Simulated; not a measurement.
# GeAsH₃ (triplet): PBE, r2SCAN, PBE0, B3LYP, wB97M-V, B2PLYP over vertical spin and charge gaps, cc-pVTZ, part 2 of 3

Gaussian basis; cc-pVTZ, all electrons in the functionals, frozen cores in the correlation of double hybrids and RPA. The steps go on from the part before.

## Step 13: PBE0, charge 0, singlet

Contents of in.yaml:

```yaml
crystal:
  periodic: [false, false, false]
  atoms:
    - {symbol: Ge, position_ang: [-1.191943, -0.008234, 0.002120]}
    - {symbol: As, position_ang: [1.225257, 0.008464, -0.002179]}
    - {symbol: H, position_ang: [-1.734783, 1.432476, 0.005020]}
    - {symbol: H, position_ang: [-1.717585, -0.735786, 1.252999]}
    - {symbol: H, position_ang: [-1.722058, -0.732435, -1.248816]}
basis:
  gaussian: {orbitals: cc-pVTZ}
magnetization: {spin_polarized: true, initial_magnetization: 0}
hamiltonian: {xc: {name: PBE0}}
output: {orbitals: {seedname: orbitals}}
```

On the command line:

```
> dft run in.yaml --threads 1 --pin off --events-out ev --progress --plain --max-ram 4096MiB --backend cpu
```

The log of the run, shortened:

```text
Functional definition: PBE0
  name "PBE0"
  cite "Adamo & Barone, J. Chem. Phys. 110, 6158 (1999) doi:10.1063/1.478522"
  cite "Perdew, Burke & Ernzerhof, Phys. Rev. Lett. 77, 3865 (1996) doi:10.1103/PhysRevLett.77.3865"
  parent pbe
[...]
1018 factors; their error is unknown
[...]
mean field -117394.65185130 eV, -4314.1738825823 hartree, gradient 7.8e-6 eV, S^2 1.008963; 7 other end points of the search recorded, 0 dependent functions left out
reference -117394.65187838 eV, -4314.1738835776 hartree; 34, 34 occupied and 94, 94 virtual orbitals, 1018 factors
Total energy: -117394.65187838 eV, -4314.1738835776 hartree
```

Run time: 53 s. Hardware: 1 thread of AMD EPYC 7R13, shared host; peak memory 0.65 GiB.

From the report: ⟨S²⟩ of the determinant 1.009 (pure singlet: 0.00). The determinant of PBE0 (⟨S²⟩ 1.01) is far from a pure spin state, so its energy mixes those of several spin states; that is harmless only where they are near-degenerate.

From charge 0, triplet: +32.2 kJ/mol.

## Step 14: PBE0, charge 0, quintet

Changes to in.yaml since step 13:

```diff
@@ -10,3 +10,3 @@
   gaussian: {orbitals: cc-pVTZ}
-magnetization: {spin_polarized: true, initial_magnetization: 0}
+magnetization: {spin_polarized: true, initial_magnetization: 4}
 hamiltonian: {xc: {name: PBE0}}
```

On the command line:

```
> dft run in.yaml --threads 2 --pin off --events-out ev --progress --plain --max-ram 24576MiB --backend cuda --devices 0, --max-vram 18GiB
```

The log of the run, shortened:

```text
Functional definition: PBE0
  name "PBE0"
  cite "Adamo & Barone, J. Chem. Phys. 110, 6158 (1999) doi:10.1063/1.478522"
  cite "Perdew, Burke & Ernzerhof, Phys. Rev. Lett. 77, 3865 (1996) doi:10.1103/PhysRevLett.77.3865"
  parent pbe
[...]
1018 factors; their error is unknown
[...]
mean field -117389.76645510 eV, -4313.9943475835 hartree, gradient 2.8e-5 eV, S^2 6.002566; 0 other end points of the search recorded, 0 dependent functions left out
reference -117389.76648469 eV, -4313.9943486706 hartree; 36, 32 occupied and 92, 96 virtual orbitals, 1018 factors
Total energy: -117389.76648469 eV, -4313.9943486706 hartree
```

It took 6.5 s on 1 × H100 (card shared with other runs) with 2 threads of AMD EPYC 7R13, shared host; peak host memory 0.8 GiB.

From the report: ⟨S²⟩ of the determinant 6.003 (pure quintet: 6.00).

From charge 0, triplet: +503.5 kJ/mol.

The fields below are evaluated on a grid from the run's orbitals.

Frontier orbitals at PBE0/cc-pVTZ (alpha spin), with the share of their density that lies nearest to each atom:

```
orbital  energy (eV)                                         lies on
 HOMO-1        -7.81                                        As2 86 %
   HOMO        -2.61  As2 45 %; Ge1 25 %; H3, H4, H5 about 10 % each
   LUMO         0.93  H3, H4, H5 about 21 % each; Ge1 22 %; As2 16 %
```

ELF in a plane through or near 2 of the atoms.

Ten even steps from ' ' (0.00) to '@' (0.91):
```
                                                        
                                                        
                                                        
                            ..::::..                    
            ......        ::++####++--..                
    ......::--++++--..  ..++%%@@@@%%++--..              
  ..::::--==**####++::  ::**%%@@@@%%**--..              
::==++++++******####==::==++++##%%##++--....            
==****####**::--::==++----::--::--==--::....            
++########--++**##::==--::##++**..::::....::..          
++########==++**##::==--::**==**::::::....::..          
==****####**::::::==++----::::..::==--::....            
::==++++********####==::==++++##%%##++--....            
  ..::::--==**####++::  ::**%%@@@@%%**--..              
    ......::--++++--..  ..++%%@@@@%%++--..              
            ......        ::++####++--..                
                            ..::::..                    
                                                        
                                                        
                                                        
```
The map spans 9.7 Å across and 7.7 Å up, centred on the molecule. Atoms in the plane (x, y in Å): Ge1 (0.2, 0.0), As2 (-2.3, 0.0).

On the surface of density 0.002 e/bohr³ the electrostatic potential runs from -0.32 to 1.12 V.

The spin density lies nearest to As2 73 %; Ge1 13 %.

## Step 15: PBE0, charge 1, doublet

Changes to in.yaml since step 14:

```diff
@@ -10,3 +10,4 @@
   gaussian: {orbitals: cc-pVTZ}
-magnetization: {spin_polarized: true, initial_magnetization: 4}
+total_charge: 1
+magnetization: {spin_polarized: true, initial_magnetization: 1}
 hamiltonian: {xc: {name: PBE0}}
```

Same command.

The log of the run, shortened:

```text
Functional definition: PBE0
  name "PBE0"
  cite "Adamo & Barone, J. Chem. Phys. 110, 6158 (1999) doi:10.1063/1.478522"
  cite "Perdew, Burke & Ernzerhof, Phys. Rev. Lett. 77, 3865 (1996) doi:10.1103/PhysRevLett.77.3865"
  parent pbe
[...]
1018 factors; their error is unknown
[...]
mean field -117385.78575112 eV, -4313.8480594104 hartree, gradient 2.7e-6 eV, S^2 0.761840; 3 other end points of the search recorded, 0 dependent functions left out
reference -117385.78578037 eV, -4313.8480604852 hartree; 34, 33 occupied and 94, 95 virtual orbitals, 1018 factors
Total energy: -117385.78578037 eV, -4313.8480604852 hartree
```

It took 11 s on 1 × H100 (card shared with other runs) with 2 threads of AMD EPYC 7R13, shared host; peak host memory 0.81 GiB.

From the report: ⟨S²⟩ of the determinant 0.762 (pure doublet: 0.75).

From charge 0, triplet: +887.6 kJ/mol.

## Step 16: PBE0, charge 1, quartet

Changes to in.yaml since step 15:

```diff
@@ -11,3 +11,3 @@
 total_charge: 1
-magnetization: {spin_polarized: true, initial_magnetization: 1}
+magnetization: {spin_polarized: true, initial_magnetization: 3}
 hamiltonian: {xc: {name: PBE0}}
```

The command is unchanged.

The log of the run, shortened:

```text
Functional definition: PBE0
  name "PBE0"
  cite "Adamo & Barone, J. Chem. Phys. 110, 6158 (1999) doi:10.1063/1.478522"
  cite "Perdew, Burke & Ernzerhof, Phys. Rev. Lett. 77, 3865 (1996) doi:10.1103/PhysRevLett.77.3865"
  parent pbe
[...]
1018 factors; their error is unknown
[...]
mean field -117385.28033648 eV, -4313.8294857649 hartree, gradient 2.1e-5 eV, S^2 3.752618; 0 other end points of the search recorded, 0 dependent functions left out
reference -117385.28036717 eV, -4313.8294868926 hartree; 35, 32 occupied and 93, 96 virtual orbitals, 1018 factors
Total energy: -117385.28036717 eV, -4313.8294868926 hartree
```

Wall time 3.1 s (1 × H100 (card shared with other runs) with 2 threads of AMD EPYC 7R13, shared host); peak host memory 0.79 GiB.

From the report: ⟨S²⟩ of the determinant 3.753 (pure quartet: 3.75).

From charge 0, triplet: +936.4 kJ/mol.

Orbitals, density, ELF and potential are computed afterwards from the orbital file.

Frontier orbitals at PBE0/cc-pVTZ (alpha spin), with the share of their density that lies nearest to each atom:

| orbital | energy (eV) | lies on |
| --- | --- | --- |
| HOMO-1 | -13.58 | As2 85 %; H3 8 % |
| HOMO | -13.58 | As2 85 %; H4, H5 about 6 % each |
| LUMO | -6.40 | As2 45 %; Ge1 28 %; H3, H4, H5 about 9 % each |

ELF in a plane through or near 2 of the atoms.

Ten even steps from '0' (0.00) to '9' (0.95):
```
0000000000000000000000000000
0000000000000000000000000000
0000000000000000000000000000
0000000000000013310000000000
0000001210000379974100000000
0000245642101699997300000000
0001467764212799997300000000
0002677666533457875200000000
0013652223642232332000000000
0013535672442756110000000000
0013535662542646110000000000
0013652213642121232000000000
0002677776533568875200000000
0001467764212799997300000000
0000245642101699997300000000
0000011210000379974100000000
0000000000000013310000000000
0000000000000000000000000000
0000000000000000000000000000
0000000000000000000000000000
```
The map spans 9.7 Å across and 7.7 Å up, centred on the molecule. Atoms in the plane (x, y in Å): Ge1 (0.2, 0.0), As2 (-2.3, 0.0).

On the surface of density 0.002 e/bohr³ the electrostatic potential runs from 4.76 to 6.64 V.

The spin density lies nearest to As2 82 %; Ge1 9 %.

## Step 17: B3LYP, charge 0, triplet

Changes to in.yaml since step 16:

```diff
@@ -10,5 +10,3 @@
   gaussian: {orbitals: cc-pVTZ}
-total_charge: 1
-magnetization: {spin_polarized: true, initial_magnetization: 3}
-hamiltonian: {xc: {name: PBE0}}
-output: {orbitals: {seedname: orbitals}}
+magnetization: {spin_polarized: true, initial_magnetization: 2}
+hamiltonian: {xc: {name: B3LYP}}
```

Launched as before.

The log of the run, shortened:

```text
Functional definition: B3LYP
  name "B3LYP"
  cite "Stephens, Devlin, Chabalowski & Frisch, J. Phys. Chem. 98, 11623 (1994) doi:10.1021/j100096a001"
  cite "Becke, Phys. Rev. A 38, 3098 (1988) doi:10.1103/PhysRevA.38.3098"
  cite "Lee, Yang & Parr, Phys. Rev. B 37, 785 (1988) doi:10.1103/PhysRevB.37.785"
  cite "Vosko, Wilk & Nusair, Can. J. Phys. 58, 1200 (1980) doi:10.1139/p80-159"
[...]
1002 factors; their error is unknown
[...]
mean field -117412.06151238 eV, -4314.8136758262 hartree, gradient 2.0e-5 eV, S^2 2.004434; 0 other end points of the search recorded, 0 dependent functions left out
reference -117412.06174203 eV, -4314.8136842658 hartree; 35, 33 occupied and 93, 95 virtual orbitals, 1002 factors
Total energy: -117412.06174203 eV, -4314.8136842658 hartree
```

Run time: 2.5 s. Hardware: 1 × H100 (card shared with other runs) with 2 threads of AMD EPYC 7R13, shared host; peak host memory 0.79 GiB.

From the report: ⟨S²⟩ of the determinant 2.004 (pure triplet: 2.00).

## Step 18: B3LYP, charge 0, singlet

Changes to in.yaml since step 17:

```diff
@@ -10,3 +10,3 @@
   gaussian: {orbitals: cc-pVTZ}
-magnetization: {spin_polarized: true, initial_magnetization: 2}
+magnetization: {spin_polarized: true, initial_magnetization: 0}
 hamiltonian: {xc: {name: B3LYP}}
```

On the command line:

```
> dft run in.yaml --threads 1 --pin off --events-out ev --progress --plain --max-ram 4096MiB --backend cpu
```

The log of the run, shortened:

```text
Functional definition: B3LYP
  name "B3LYP"
  cite "Stephens, Devlin, Chabalowski & Frisch, J. Phys. Chem. 98, 11623 (1994) doi:10.1021/j100096a001"
  cite "Becke, Phys. Rev. A 38, 3098 (1988) doi:10.1103/PhysRevA.38.3098"
  cite "Lee, Yang & Parr, Phys. Rev. B 37, 785 (1988) doi:10.1103/PhysRevB.37.785"
  cite "Vosko, Wilk & Nusair, Can. J. Phys. 58, 1200 (1980) doi:10.1139/p80-159"
[...]
1002 factors; their error is unknown
[...]
mean field -117411.79902211 eV, -4314.8040294867 hartree, gradient 6.4e-6 eV, S^2 1.006016; 7 other end points of the search recorded, 0 dependent functions left out
reference -117411.79925068 eV, -4314.8040378866 hartree; 34, 34 occupied and 94, 94 virtual orbitals, 1002 factors
Total energy: -117411.79925068 eV, -4314.8040378866 hartree
```

It took 53 s on 1 thread of AMD EPYC 7R13, shared host; peak memory 0.65 GiB.

From the report: ⟨S²⟩ of the determinant 1.006 (pure singlet: 0.00). The determinant of B3LYP (⟨S²⟩ 1.01) is far from a pure spin state, so its energy mixes those of several spin states; that is harmless only where they are near-degenerate.

From charge 0, triplet: +25.3 kJ/mol.

## Step 19: B3LYP, charge 0, quintet

Changes to in.yaml since step 18:

```diff
@@ -10,3 +10,3 @@
   gaussian: {orbitals: cc-pVTZ}
-magnetization: {spin_polarized: true, initial_magnetization: 0}
+magnetization: {spin_polarized: true, initial_magnetization: 4}
 hamiltonian: {xc: {name: B3LYP}}
```

On the command line:

```
> dft run in.yaml --threads 2 --pin off --events-out ev --progress --plain --max-ram 24576MiB --backend cuda --devices 0, --max-vram 18GiB
```

The log of the run, shortened:

```text
Functional definition: B3LYP
  name "B3LYP"
  cite "Stephens, Devlin, Chabalowski & Frisch, J. Phys. Chem. 98, 11623 (1994) doi:10.1021/j100096a001"
  cite "Becke, Phys. Rev. A 38, 3098 (1988) doi:10.1103/PhysRevA.38.3098"
  cite "Lee, Yang & Parr, Phys. Rev. B 37, 785 (1988) doi:10.1103/PhysRevB.37.785"
  cite "Vosko, Wilk & Nusair, Can. J. Phys. 58, 1200 (1980) doi:10.1139/p80-159"
[...]
1002 factors; their error is unknown
[...]
mean field -117406.74843418 eV, -4314.6184238036 hartree, gradient 6.9e-5 eV, S^2 6.002107; 0 other end points of the search recorded, 0 dependent functions left out
reference -117406.74866607 eV, -4314.6184323254 hartree; 36, 32 occupied and 92, 96 virtual orbitals, 1002 factors
Total energy: -117406.74866607 eV, -4314.6184323254 hartree
```

It took 3.3 s on 1 × H100 (card shared with other runs) with 2 threads of AMD EPYC 7R13, shared host; peak host memory 0.79 GiB.

From the report: ⟨S²⟩ of the determinant 6.002 (pure quintet: 6.00).

From charge 0, triplet: +512.6 kJ/mol.

## Step 20: B3LYP, charge 1, doublet

Changes to in.yaml since step 19:

```diff
@@ -10,3 +10,4 @@
   gaussian: {orbitals: cc-pVTZ}
-magnetization: {spin_polarized: true, initial_magnetization: 4}
+total_charge: 1
+magnetization: {spin_polarized: true, initial_magnetization: 1}
 hamiltonian: {xc: {name: B3LYP}}
```

Launched as before.

The log of the run, shortened:

```text
Functional definition: B3LYP
  name "B3LYP"
  cite "Stephens, Devlin, Chabalowski & Frisch, J. Phys. Chem. 98, 11623 (1994) doi:10.1021/j100096a001"
  cite "Becke, Phys. Rev. A 38, 3098 (1988) doi:10.1103/PhysRevA.38.3098"
  cite "Lee, Yang & Parr, Phys. Rev. B 37, 785 (1988) doi:10.1103/PhysRevB.37.785"
  cite "Vosko, Wilk & Nusair, Can. J. Phys. 58, 1200 (1980) doi:10.1139/p80-159"
[...]
1002 factors; their error is unknown
[...]
mean field -117402.96220258 eV, -4314.4792823588 hartree, gradient 5.6e-6 eV, S^2 0.755126; 6 other end points of the search recorded, 0 dependent functions left out
reference -117402.96243449 eV, -4314.4792908815 hartree; 34, 33 occupied and 94, 95 virtual orbitals, 1002 factors
Total energy: -117402.96243449 eV, -4314.4792908815 hartree
```

It took 10 s on 1 × H100 (card shared with other runs) with 2 threads of AMD EPYC 7R13, shared host; peak host memory 0.81 GiB.

From the report: ⟨S²⟩ of the determinant 0.755 (pure doublet: 0.75).

From charge 0, triplet: +877.9 kJ/mol.

## Step 21: B3LYP, charge 1, quartet

Changes to in.yaml since step 20:

```diff
@@ -11,3 +11,3 @@
 total_charge: 1
-magnetization: {spin_polarized: true, initial_magnetization: 1}
+magnetization: {spin_polarized: true, initial_magnetization: 3}
 hamiltonian: {xc: {name: B3LYP}}
```

Same command.

The log of the run, shortened:

```text
Functional definition: B3LYP
  name "B3LYP"
  cite "Stephens, Devlin, Chabalowski & Frisch, J. Phys. Chem. 98, 11623 (1994) doi:10.1021/j100096a001"
  cite "Becke, Phys. Rev. A 38, 3098 (1988) doi:10.1103/PhysRevA.38.3098"
  cite "Lee, Yang & Parr, Phys. Rev. B 37, 785 (1988) doi:10.1103/PhysRevB.37.785"
  cite "Vosko, Wilk & Nusair, Can. J. Phys. 58, 1200 (1980) doi:10.1139/p80-159"
[...]
1002 factors; their error is unknown
[...]
mean field -117402.26415137 eV, -4314.4536294501 hartree, gradient 1.7e-5 eV, S^2 3.752410; 0 other end points of the search recorded, 0 dependent functions left out
reference -117402.26438455 eV, -4314.4536380193 hartree; 35, 32 occupied and 93, 96 virtual orbitals, 1002 factors
Total energy: -117402.26438455 eV, -4314.4536380193 hartree
```

Wall time 3.3 s (1 × H100 (card shared with other runs) with 2 threads of AMD EPYC 7R13, shared host); peak host memory 0.79 GiB.

From the report: ⟨S²⟩ of the determinant 3.752 (pure quartet: 3.75).

From charge 0, triplet: +945.3 kJ/mol.

(Continued in part 3 of 3.)
